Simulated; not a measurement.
# BaTiO3: field gradients as cell or settings change, part 2 of 4

Aim: follow the field gradients at the nuclei of BaTiO3 through further changes. The cell is a COD entry. Its positions were relaxed in an earlier run. Planned: z stretched by -2 %, ions relaxed; z stretched by -1 %, ions relaxed; z stretched by +1 %, ions relaxed; z stretched by +2 %, ions relaxed.

DFT, PBE, plane-wave PAW, default files, scalar-relativistic, frozen cores. The steps go on from the part before.

**3. Z stretched by -1 %, ions relaxed**

File input.yaml:

```yaml
crystal:
  lattice:
    - [3.9998, 0.0, 0.0]
    - [0.0, 3.9998, 0.0]
    - [0.0, 0.0, 3.97782]
  atoms:
    - { symbol: Ba, position: [0.0, 0.0, -0.0029689817] }
    - { symbol: Ti, position: [0.5, 0.5, 0.4826506884] }
    - { symbol: O, position: [0.5, 0.5, 0.0222697376] }
    - { symbol: O, position: [0.5, 0.0, 0.5130242778] }
    - { symbol: O, position: [0.0, 0.5, 0.5130242778] }
kpoints:
  mp_grid: { grid: [8, 8, 8] }
scf:
  occupations: { method: fermi_dirac, width: 0.02 }
hamiltonian:
  xc: pbe
  pseudopotentials: { kind: paw, frozen_core: stored }
output:
  forces: true
  stress: true
  populations: true
  efg: { quadrupole_moments_barn: { Ba: 0.236, Ti: 0.247, O: -0.02558 } }
relax:
  f_tol: 0.02
  max_steps: 60
```

The run is started by

```
$ dft run input.yaml --threads 1 --pin off --max-ram 3072MiB --backend cpu --events-out ev --progress --plain --runs-dir out
```

The program printed:

```text
Warning: output.stress: scf.convergence.dr2_threshold = 1e-7 eV (the SCF's general default) is looser than the 5e-10 eV advised for a printed stress (1e-10 eV for each atom of the cell: 5). What an SCF threshold leaves in a stress goes as its square root, and in the free energy as the threshold itself, and one threshold admits the most on a small cell: of the crystals measured, under no hybrid functional and no lock of the moments, on runs that ended without the residual-converged pass, on stresses that held no estimate of that error, the worst erred by over 100 MPa in a component at 1e-7 eV an atom and by under 5 at 1e-10. Every solve of this run answers to scf.convergence.dr2_threshold, and the tensor of one is reported: a single SCF on the reported geometry and on this run's grids (its basis.xc_grid and basis.ecutrho_ratio typed), with scf.convergence.dr2_threshold at 5e-10 eV or tighter, prints it and tightens no other solve. Else set scf.convergence.dr2_threshold to 5e-10 eV or tighter. The threshold is an SCF's pass mark: one that does not reach it within its budget of iterations ends unconverged, or closes short of it on a stop that the run arms, and scf.convergence.dr2_threshold's page says what that costs each kind of run
Warning: RAYON_NUM_THREADS=1 ignored (pool sized by the plan → 1); use --threads N
Ba: output.efg is read without spin–orbit coupling, which moves field gradients at and beside such atoms by some per cent and up to a factor of two; PAW files take it under magnetization.noncollinear and magnetization.spin_orbit
Engine: dft, x86_64-unknown-linux-gnu
Pseudopotentials: kind: paw
Pseudopotential: Ba, paw, valence charge 10, recommended cutoff 420 eV (normal), Ba.paw
Pseudopotential: Ti, paw, valence charge 12, recommended cutoff 420 eV (normal), Ti.paw
Pseudopotential: O, paw, valence charge 6, recommended cutoff 420 eV (normal), O.paw
Functional definition: PBE
  parameter kappa = 0.804
  parameter beta = 0.06672455060314922
  exchange = pbe_x(kappa = kappa, mu = beta*pi^2/3)
  correlation = pbe_c(beta = beta)
Crystal: 5 atoms, lattice volume = 63.639 Å³
Basis set: ecut = 420 eV, 1237 PW (Γ), exchange–correlation on 54×54×54 points (8 copies of the dense FFT grid, shifted against one another)
Bands: 25, of which v1, the nominal top of the filled ones, is band 20 counted from 1 (19 counted from 0)
Symmetry: 8 space group operations
Space group: P4mm (ITA 99), of the structure as read, at distance tolerance 4.0e-5 Å
k-points: 75 of 512 (time reversal used)
Non-local potential: Ba, projectors of the file, l = 0: 3, l = 1: 2, l = 2: 2, l = 3: 2
Non-local potential: Ti, projectors of the file, l = 0: 3, l = 1: 2, l = 2: 3, l = 3: 1
Non-local potential: O, projectors of the file, l = 0: 2, l = 1: 2, l = 2: 1
PAW form: soft (Blöchl's): semilocal exchange-correlation on the pseudo side does not see the compensation charge
PAW one-centre angular grid: Ba, 194 points (default); XC on 64 Gauss nodes
PAW one-centre angular grid: Ti, 590 points (default); XC on 64 Gauss nodes
PAW one-centre angular grid: O, 110 points (default); XC on 64 Gauss nodes
Initial density: superposition of atomic densities (neutral atoms: chi_scale 0, normalization atom), corrected by the library's trained network
Initial wavefunctions: pseudopotential atomic-orbital guess
Functional: x = pbe(κ = 0.804, μ = 0.2195149727645171), c = pbe(β = 0.06672455060314922)
SCF iter   1: F=—  HF=-10159.558371 eV  |F-HF|=—  |Δ(HF+E_count)|=         —  Δρ=1.53e-3  dr2=7.88e-4  ethr=1.77e-3  ⟨swp⟩=6.5  Hψ=9511  notcnv=0
preconditioner: auto → Resta (q_TF=auto, 2.525 Å⁻¹)  ε∞=5.8  [insulator: Δε(μ)=1.870 eV  Ē_g=12.037 eV  σ=0.020 eV  W_gap=1.00  n_scr=18 (ndim 8)  ℏωp=26.3 eV  f_vac=0.000  D(μ)=0.00/eV (n_scr^D=0)  ε∞_Penn≈5.8]
SCF iter   2: F=—  HF=-10159.558007 eV  |F-HF|=—  |Δ(HF+E_count)|=   3.64e-4  Δρ=7.71e-4  dr2=2.15e-4  ethr=1.97e-6  ⟨swp⟩=2.0  Hψ=4118  notcnv=0  defer=34
SCF iter   3: F=—  HF=-10159.558160 eV  |F-HF|=—  |Δ(HF+E_count)|=   1.53e-4  Δρ=1.07e-4  dr2=1.22e-5  ethr=5.37e-7  ⟨swp⟩=2.9  Hψ=2969  notcnv=0  defer=34
iter 4 did not close the SCF: its close was put off for the readings that it lacked (scf_convergence_deferred on its scf_iter line)
SCF iter   4: F=-10159.558157 eV  HF=-10159.558158 eV  |F-HF|=1.05e-6  |Δ(HF+E_count)|=   2.01e-6  Δρ=4.60e-5  dr2=1.81e-6  ethr=3.06e-8  ⟨swp⟩=2.3  Hψ=2999  notcnv=0  defer=34
iter 5 did not close the SCF: its close was put off for the readings that it lacked (scf_convergence_deferred on its scf_iter line)
SCF iter   5: F=-10159.558158 eV  HF=-10159.558158 eV  |F-HF|=1.44e-8  |Δ(HF+E_count)|=   1.14e-7  Δρ=1.36e-5  dr2=7.67e-8  ethr=4.54e-9  ⟨swp⟩=2.2  Hψ=2871  notcnv=0  defer=34
SCF iter   6: F=-10159.558158 eV  HF=-10159.558158 eV  |F-HF|=5.93e-10  |Δ(HF+E_count)|=   2.25e-8  Δρ=3.01e-6  dr2=5.66e-9  ethr=1.92e-10  ⟨swp⟩=2.3  Hψ=5455  notcnv=0
SCF 1 converged in 6 iterations: F = -10159.558158 eV  dr2 = 5.66e-9
relax step   1: F+E_penalty+E_count = -10159.55815822 eV  Δ(F+E_penalty+E_count) = +0.000e0 eV  max|allowed force component| = 2.121e-1 eV/Å  Δτ_max = 0.0000 Å  (6 SCF iters, dr2 threshold 1.00e-5 eV, accepted)
Initial density: handed on by an earlier stage of this run
Initial wavefunctions: those handed on with the density
iter 1 solved again at ethr=5.79e-7 eV; its pass at ethr=3.10e-3 eV (dr2=2.32e-4 eV) is discarded
SCF iter   1: F=—  HF=-10159.559523 eV  |F-HF|=—  |Δ(HF+E_count)|=         —  Δρ=5.44e-4  dr2=2.37e-4  ethr=5.79e-7  ⟨swp⟩=2.0  Hψ=6105  notcnv=0  defer=75
preconditioner: auto → Resta (q_TF=auto, 2.525 Å⁻¹)  ε∞=5.8  [insulator: Δε(μ)=1.879 eV  Ē_g=12.050 eV  σ=0.020 eV  W_gap=1.00  n_scr=18 (ndim 8)  ℏωp=26.3 eV  f_vac=0.000  D(μ)=0.00/eV (n_scr^D=0)  ε∞_Penn≈5.8]
SCF iter   2: F=—  HF=-10159.558803 eV  |F-HF|=—  |Δ(HF+E_count)|=   7.21e-4  Δρ=2.87e-4  dr2=7.34e-5  ethr=5.79e-7  ⟨swp⟩=2.4  Hψ=2741  notcnv=0  defer=75
iter 3 did not close the SCF: its close was put off for the readings that it lacked (scf_convergence_deferred on its scf_iter line)
SCF iter   3: F=-10159.558782 eV  HF=-10159.558783 eV  |F-HF|=7.52e-7  |Δ(HF+E_count)|=   1.99e-5  Δρ=5.27e-5  dr2=2.26e-6  ethr=1.83e-7  ⟨swp⟩=2.0  Hψ=2670  notcnv=0  defer=75
iter 4 did not close the SCF: its close was put off for the readings that it lacked (scf_convergence_deferred on its scf_iter line)
SCF iter   4: F=-10159.558783 eV  HF=-10159.558783 eV  |F-HF|=6.02e-8  |Δ(HF+E_count)|=   7.07e-8  Δρ=1.57e-5  dr2=1.07e-7  ethr=5.65e-9  ⟨swp⟩=2.1  Hψ=2758  notcnv=0  defer=75
iter 5 did not close the SCF: its close was put off for the readings that it lacked (scf_convergence_deferred on its scf_iter line)
SCF iter   5: F=-10159.558783 eV  HF=-10159.558783 eV  |F-HF|=1.10e-9  |Δ(HF+E_count)|=   7.34e-8  Δρ=2.90e-6  dr2=4.02e-9  ethr=2.68e-10  ⟨swp⟩=2.1  Hψ=3189  notcnv=0  defer=75
SCF iter   6: F=-10159.558783 eV  HF=-10159.558783 eV  |F-HF|=5.46e-12  |Δ(HF+E_count)|=   2.51e-9  Δρ=7.83e-7  dr2=3.90e-10  ethr=1.00e-11  ⟨swp⟩=1.8  Hψ=5315  notcnv=0
SCF 2 converged in 6 iterations: F = -10159.558783 eV  dr2 = 3.90e-10
relax step   2: F+E_penalty+E_count = -10159.55878278 eV  Δ(F+E_penalty+E_count) = -6.246e-4 eV  max|allowed force component| = 2.075e-1 eV/Å  Δτ_max = 0.0065 Å  (6 SCF iters, dr2 threshold 2.81e-6 eV, accepted)
SCF iter   1: F=—  HF=-10159.560630 eV  |F-HF|=—  |Δ(HF+E_count)|=         —  Δρ=6.73e-4  dr2=2.98e-4  ethr=2.67e-6  ⟨swp⟩=2.3  Hψ=4827  notcnv=0  defer=75
preconditioner: auto → Resta (q_TF=auto, 2.525 Å⁻¹)  ε∞=5.8  [insulator: Δε(μ)=1.880 eV  Ē_g=12.039 eV  σ=0.020 eV  W_gap=1.00  n_scr=18 (ndim 8)  ℏωp=26.3 eV  f_vac=0.000  D(μ)=0.00/eV (n_scr^D=0)  ε∞_Penn≈5.8]
SCF iter   2: F=—  HF=-10159.559899 eV  |F-HF|=—  |Δ(HF+E_count)|=   7.32e-4  Δρ=3.52e-4  dr2=8.89e-5  ethr=7.45e-7  ⟨swp⟩=1.0  Hψ=2475  notcnv=0  defer=75
iter 3 did not close the SCF: its close was put off for the readings that it lacked (scf_convergence_deferred on its scf_iter line)
SCF iter   3: F=-10159.559877 eV  HF=-10159.559878 eV  |F-HF|=8.41e-7  |Δ(HF+E_count)|=   2.11e-5  Δρ=4.67e-5  dr2=1.66e-6  ethr=2.22e-7  ⟨swp⟩=2.1  Hψ=2595  notcnv=0  defer=75
iter 4 did not close the SCF: its close was put off for the readings that it lacked (scf_convergence_deferred on its scf_iter line)
SCF iter   4: F=-10159.559877 eV  HF=-10159.559877 eV  |F-HF|=1.38e-8  |Δ(HF+E_count)|=   1.42e-7  Δρ=1.53e-5  dr2=1.37e-7  ethr=4.14e-9  ⟨swp⟩=2.0  Hψ=3221  notcnv=0  defer=75
iter 5 did not close the SCF: its close was put off for the readings that it lacked (scf_convergence_deferred on its scf_iter line)
SCF iter   5: F=-10159.559877 eV  HF=-10159.559877 eV  |F-HF|=3.34e-9  |Δ(HF+E_count)|=   1.50e-8  Δρ=3.59e-6  dr2=9.36e-9  ethr=3.42e-10  ⟨swp⟩=2.4  Hψ=3099  notcnv=0  defer=75
SCF iter   6: F=-10159.559877 eV  HF=-10159.559877 eV  |F-HF|=5.49e-10  |Δ(HF+E_count)|=  2.80e-10  Δρ=1.51e-6  dr2=1.32e-9  ethr=2.34e-11  ⟨swp⟩=2.0  Hψ=5376  notcnv=0
SCF 3 converged in 6 iterations: F = -10159.559877 eV  dr2 = 1.32e-9
relax step   3: F+E_penalty+E_count = -10159.55987742 eV  Δ(F+E_penalty+E_count) = -1.095e-3 eV  max|allowed force component| = 1.524e-1 eV/Å  Δτ_max = 0.0043 Å  (6 SCF iters, dr2 threshold 2.69e-6 eV, accepted)
SCF iter   1: F=—  HF=-10159.562583 eV  |F-HF|=—  |Δ(HF+E_count)|=         —  Δρ=2.06e-3  dr2=2.29e-3  ethr=8.29e-5  ⟨swp⟩=3.2  Hψ=4373  notcnv=0  defer=75
preconditioner: auto → Resta (q_TF=auto, 2.525 Å⁻¹)  ε∞=5.8  [insulator: Δε(μ)=1.878 eV  Ē_g=12.016 eV  σ=0.020 eV  W_gap=1.00  n_scr=18 (ndim 8)  ℏωp=26.3 eV  f_vac=0.000  D(μ)=0.00/eV (n_scr^D=0)  ε∞_Penn≈5.8]
SCF iter   2: F=—  HF=-10159.561440 eV  |F-HF|=—  |Δ(HF+E_count)|=   1.14e-3  Δρ=1.08e-3  dr2=6.79e-4  ethr=5.74e-6  ⟨swp⟩=2.0  Hψ=2755  notcnv=0  defer=75
SCF iter   3: F=—  HF=-10159.561279 eV  |F-HF|=—  |Δ(HF+E_count)|=   1.61e-4  Δρ=1.22e-4  dr2=9.09e-6  ethr=1.70e-6  ⟨swp⟩=2.0  Hψ=2625  notcnv=0  defer=75
iter 4 did not close the SCF: its close was put off for the readings that it lacked (scf_convergence_deferred on its scf_iter line)
SCF iter   4: F=-10159.561279 eV  HF=-10159.561279 eV  |F-HF|=1.13e-7  |Δ(HF+E_count)|=   1.94e-7  Δρ=4.21e-5  dr2=9.40e-7  ethr=2.27e-8  ⟨swp⟩=2.0  Hψ=3266  notcnv=0  defer=75
iter 5 did not close the SCF: its close was put off for the readings that it lacked (scf_convergence_deferred on its scf_iter line)
SCF iter   5: F=-10159.561279 eV  HF=-10159.561279 eV  |F-HF|=3.01e-8  |Δ(HF+E_count)|=   9.31e-8  Δρ=1.04e-5  dr2=8.14e-8  ethr=2.35e-9  ⟨swp⟩=2.6  Hψ=3341  notcnv=0  defer=75
SCF iter   6: F=-10159.561279 eV  HF=-10159.561279 eV  |F-HF|=4.22e-9  |Δ(HF+E_count)|=  9.71e-10  Δρ=3.81e-6  dr2=9.63e-9  ethr=2.03e-10  ⟨swp⟩=2.0  Hψ=5385  notcnv=0
SCF 4 converged in 6 iterations: F = -10159.561279 eV  dr2 = 9.63e-9
relax step   4: F+E_penalty+E_count = -10159.56127919 eV  Δ(F+E_penalty+E_count) = -1.402e-3 eV  max|allowed force component| = 5.943e-3 eV/Å  Δτ_max = 0.0156 Å  (6 SCF iters, dr2 threshold 1.25e-5 eV, accepted)
iter 1 solved again at ethr=7.30e-10 eV; its pass at ethr=3.10e-3 eV (dr2=2.92e-7 eV) is discarded
SCF iter   1: F=—  HF=-10159.561983 eV  |F-HF|=—  |Δ(HF+E_count)|=         —  Δρ=2.79e-5  dr2=2.96e-7  ethr=7.30e-10  ⟨swp⟩=2.3  Hψ=6281  notcnv=0  defer=75
preconditioner: auto → Resta (q_TF=auto, 2.525 Å⁻¹)  ε∞=5.8  [insulator: Δε(μ)=1.863 eV  Ē_g=11.995 eV  σ=0.020 eV  W_gap=1.00  n_scr=18 (ndim 8)  ℏωp=26.3 eV  f_vac=0.000  D(μ)=0.00/eV (n_scr^D=0)  ε∞_Penn≈5.8]
SCF iter   2: F=—  HF=-10159.561279 eV  |F-HF|=—  |Δ(HF+E_count)|=   7.04e-4  Δρ=1.26e-5  dr2=5.67e-8  ethr=2.50e-10  ⟨swp⟩=3.5  Hψ=8433  notcnv=0
iter 3 did not close the SCF: its close was put off for the readings that it lacked (scf_convergence_deferred on its scf_iter line)
SCF iter   3: F=-10159.561279 eV  HF=-10159.561279 eV  |F-HF|=8.89e-9  |Δ(HF+E_count)|=   2.50e-9  Δρ=8.32e-6  dr2=2.50e-8  ethr=1.42e-10  ⟨swp⟩=1.0  Hψ=1800  notcnv=0  defer=75
iter 4 did not close the SCF: its close was put off for the readings that it lacked (scf_convergence_deferred on its scf_iter line)
SCF iter   4: F=-10159.561279 eV  HF=-10159.561279 eV  |F-HF|=1.27e-9  |Δ(HF+E_count)|=   3.49e-9  Δρ=2.33e-6  dr2=2.78e-9  ethr=6.24e-11  ⟨swp⟩=1.6  Hψ=1869  notcnv=0  defer=75
iter 5 did not close the SCF: its close was put off for the readings that it lacked (scf_convergence_deferred on its scf_iter line)
SCF iter   5: F=-10159.561279 eV  HF=-10159.561279 eV  |F-HF|=9.09e-12  |Δ(HF+E_count)|=  2.13e-10  Δρ=4.19e-7  dr2=7.89e-11  ethr=6.94e-12  ⟨swp⟩=2.8  Hψ=3279  notcnv=0  defer=75
SCF iter   6: F=-10159.561279 eV  HF=-10159.561279 eV  |F-HF|=3.64e-11  |Δ(HF+E_count)|=  1.82e-12  Δρ=5.60e-7  dr2=1.08e-10  ethr=1.00e-12  ⟨swp⟩=1.2  Hψ=4004  notcnv=0
SCF 5 converged in 6 iterations: F = -10159.561279 eV  dr2 = 1.08e-10
relax step   5: F+E_penalty+E_count = -10159.56127920 eV  Δ(F+E_penalty+E_count) = -3.807e-9 eV  max|allowed force component| = 5.955e-3 eV/Å  Δτ_max = 0.0000 Å  (6 SCF iters, accepted)
SCF iter   1: F=—  HF=-10159.561986 eV  |F-HF|=—  |Δ(HF+E_count)|=         —  Δρ=7.18e-5  dr2=2.39e-6  ethr=6.52e-8  ⟨swp⟩=2.0  Hψ=4481  notcnv=0  defer=75
preconditioner: auto → Resta (q_TF=auto, 2.525 Å⁻¹)  ε∞=5.8  [insulator: Δε(μ)=1.863 eV  Ē_g=11.996 eV  σ=0.020 eV  W_gap=1.00  n_scr=18 (ndim 8)  ℏωp=26.3 eV  f_vac=0.000  D(μ)=0.00/eV (n_scr^D=0)  ε∞_Penn≈5.8]
SCF iter   2: F=—  HF=-10159.561282 eV  |F-HF|=—  |Δ(HF+E_count)|=   7.04e-4  Δρ=4.16e-5  dr2=1.13e-6  ethr=5.97e-9  ⟨swp⟩=2.1  Hψ=3917  notcnv=0  defer=75
iter 3 did not close the SCF: its close was put off for the readings that it lacked (scf_convergence_deferred on its scf_iter line)
SCF iter   3: F=-10159.561282 eV  HF=-10159.561282 eV  |F-HF|=3.29e-8  |Δ(HF+E_count)|=   2.22e-7  Δρ=1.01e-5  dr2=5.97e-8  ethr=2.83e-9  ⟨swp⟩=2.2  Hψ=2562  notcnv=0  defer=75
iter 4 did not close the SCF: its close was put off for the readings that it lacked (scf_convergence_deferred on its scf_iter line)
SCF iter   4: F=-10159.561282 eV  HF=-10159.561282 eV  |F-HF|=5.93e-10  |Δ(HF+E_count)|=   1.36e-8  Δρ=4.05e-6  dr2=4.46e-9  ethr=1.49e-10  ⟨swp⟩=2.0  Hψ=3132  notcnv=0  defer=75
iter 5 did not close the SCF: its close was put off for the readings that it lacked (scf_convergence_deferred on its scf_iter line)
SCF iter   5: F=-10159.561282 eV  HF=-10159.561282 eV  |F-HF|=2.80e-10  |Δ(HF+E_count)|=   1.56e-9  Δρ=1.67e-6  dr2=1.21e-9  ethr=1.12e-11  ⟨swp⟩=2.3  Hψ=3173  notcnv=0  defer=75
SCF iter   6: F=-10159.561282 eV  HF=-10159.561282 eV  |F-HF|=3.27e-11  |Δ(HF+E_count)|=  1.91e-10  Δρ=2.98e-7  dr2=6.42e-11  ethr=3.03e-12  ⟨swp⟩=2.0  Hψ=4996  notcnv=0
SCF 6 converged in 6 iterations: F = -10159.561282 eV  dr2 = 6.42e-11
relax step   6: F+E_penalty+E_count = -10159.56128186 eV  Δ(F+E_penalty+E_count) = -2.661e-6 eV  max|allowed force component| = 1.383e-3 eV/Å  Δτ_max = 0.0005 Å  (6 SCF iters, accepted)
NSCF: frozen V_eff on 75 k-points
the band table was solved once a step of the walk had ended and its energy, with any forces and stress, was formed, with the checks that follow a solve (9300 applications of the Hamiltonian). They found nothing against the state; the energy, forces and stress were not computed again (output.eigenvalues in the input reference)
SCF converged after 6 iterations
Free energy (F): -10159.561282 eV
Harris-Foulkes:  -10159.561282 eV  (|F-HF|=3.27e-11)
Internal energy: -10159.561282 eV  (E = F + TS)
E sigma→0 (E₀):  -10159.561282 eV
Fermi energy:    11.374221 eV
--- Per-component energies (eV) ---
  E_band       = -135.366222
  E_kinetic    = 971.494978
  E_local      = -2091.615198  (includes V_loc(G=0)·N_el)
  E_nonlocal   = 203.666987
  E_hartree    = 818.494736
  E_xc         = -491.884912
  E_vxc        = -546.707828  (∫ρ·V_xc dr)
  E_paw        = -6744.744963  (= ΣΔE_a)
  E_vpaw       = -309.202211  (= ΣTr[D̂ρ^β])
  E_aug_tail   = 0.007463  (compensation charges beyond the density's cutoff)
  E_ewald      = -2824.980372
  E_smearing   = -0.000000  (= −TS)
  E_closure    = 0.000000  (closes the sum)
  Σ components = -10159.561282   (vs F -10159.561282, Δ=0.00e0)
--- Forces (eV/Å), atoms counted from 1 ---
  atom   1  Ba     0.00000000     0.00000000     0.00012699
  atom   2  Ti    -0.00000000     0.00000000    -0.00087895
  atom   3  O      0.00000000     0.00000000     0.00138157
  atom   4  O      0.00000000     0.00000000    -0.00031774
  atom   5  O      0.00000000     0.00000000    -0.00031774
  max |Σ_I F_I| component: 5.87e-6 eV/Å
--- Stress (GPa, compression-positive) ---
        3.318229       0.000000       0.000000
        0.000000       3.318229       0.000000
       -0.000000       0.000000       6.548008
  P = ⅓ Tr σ = 4.3948 GPa (43.948 kbar)
--- PAW observables at the nuclei: V_zz in 10²¹ V/m², potentials from the cell's mean, atoms counted from 1 ---
  atom   1  Ba V_zz =    -0.536712   η = 0.0000   by run symmetry: allowed   C_q = -3.0627 MHz
            electrostatic potential = -9628.116456 V   contact ρ = none
  atom   2  Ti V_zz =    -0.853963   η = 0.0000   by run symmetry: allowed   C_q = -5.1002 MHz
            electrostatic potential = -2530.392917 V   contact ρ = none
  atom   3  O  V_zz =    +1.673151   η = 0.0000   by run symmetry: allowed   C_q = -1.0349 MHz
            electrostatic potential = -628.141822 V   contact ρ = none
  atom   4  O  V_zz =    +2.862593   η = 0.1291   by run symmetry: allowed   C_q = -1.7706 MHz
            electrostatic potential = -628.249542 V   contact ρ = none
  atom   5  O  V_zz =    +2.862593   η = 0.1291   by run symmetry: allowed   C_q = -1.7706 MHz
            electrostatic potential = -628.249542 V   contact ρ = none
--- Band table (eV; the first three rows and the last of 75) ---
  k-point 0: bands = ["-46.0064", "-22.2788", "-22.2321", "-22.2321", "-14.2126", "-6.4543", "-5.8253", "-5.7246", "0.5802", "0.5802", "0.6165", "8.1611", "8.1611", "8.1652", "9.1625", "9.1625", "9.3089", "10.1937", "10.2019", "10.2019", "12.2999", "12.5294", "12.5294", "14.5158", "14.6976"]
  k-point 1: bands = ["-46.0062", "-22.2872", "-22.2317", "-22.2317", "-14.1940", "-6.4444", "-5.8301", "-5.7195", "0.6053", "0.6053", "0.6784", "7.8805", "8.1190", "8.1190", "8.9865", "8.9865", "9.1758", "9.8500", "10.1289", "10.1289", "12.3195", "12.8058", "12.8058", "14.5154", "15.0967"]
  k-point 2: bands = ["-46.0059", "-22.3074", "-22.2309", "-22.2309", "-14.1486", "-6.4848", "-5.7676", "-5.7071", "0.6677", "0.6677", "0.8263", "7.2146", "7.9796", "7.9796", "8.6756", "8.6756", "8.8862", "9.2226", "9.9692", "9.9692", "12.3677", "13.4004", "13.4004", "14.5157", "15.8453"]
  k-point 74: bands = ["-46.0037", "-22.3295", "-22.2782", "-22.2782", "-13.9352", "-5.6234", "-5.4938", "-5.4938", "-0.1485", "-0.1423", "-0.1423", "5.9714", "6.5663", "6.6905", "8.0224", "8.0224", "8.1633", "10.3707", "10.3707", "10.4363", "14.7019", "14.7551", "14.7551", "17.1195", "17.3154"]
--- Relaxed structure (6 steps of the walk, 6 accepted, 0 SCFs on fresh bases) ---
  F+E_penalty+E_count = -10159.56128186 eV   max|allowed force component| = 1.383e-3 eV/Å
  atoms:
    - { symbol: Ba, position: [1.5889716527021047e-34, 0.0, -0.0007630542647402363] }
    - { symbol: Ti, position: [0.5, 0.5, 0.48710620692799034] }
    - { symbol: O, position: [0.5, 0.5, 0.018251124478989317] }
    - { symbol: O, position: [0.5, 0.0, 0.5117028613788802] }
    - { symbol: O, position: [1.1074650912772246e-34, 0.5, 0.5117028613788802] }
--- Löwdin populations: 5 sites ---
  site symbol       q [e]
     0     Ba      8.2254
     1     Ti     10.7945
     2      O      6.8465
     3      O      6.8884
     4      O      6.8884
  spilling = 0.008922 (of n_electrons = 40.000000)
```

It took 2.4 min on 1 thread of Intel Xeon at 2.50GHz (Skylake/Cascade Lake), shared host; peak memory 0.48 GiB.

Relaxation path:

```tsv
step	energy change (eV)	largest force component (eV/Å)
1	0.0000	0.212
2	-0.0006	0.208
3	-0.0017	0.152
4	-0.0031	0.006
5	-0.0031	0.006
6	-0.0031	0.001
```

Largest displacement: 0.018 Å (atom 2, Ti); mean 0.011 Å.

At the end: gap on the mesh 1.86 eV, largest force 0.001 eV/Å, pressure 4.4 GPa.

Beside the values of step 2 (V_zz in 10²¹ V/m²):

```tsv
site	atoms	V_zz, step 2	V_zz, step 3	η, step 2	η, step 3
Ba	1	-0.39	-0.54	0.00	0.00
Ti	2	-1.65	-0.85	0.00	0.00
O3	3	1.67	1.67	0.00	0.00
O4	4, 5	2.83	2.86	0.22	0.13
```

The sizes of the gradients above 0.15 moved by 19 % in the median, 48 % at the site that moves most (small gradients counted from 0.15; Ti, -1.65 to -0.85). With rigid cores the core electrons don't respond to the crystal's field.

(Part 2 of 4 ends here.)
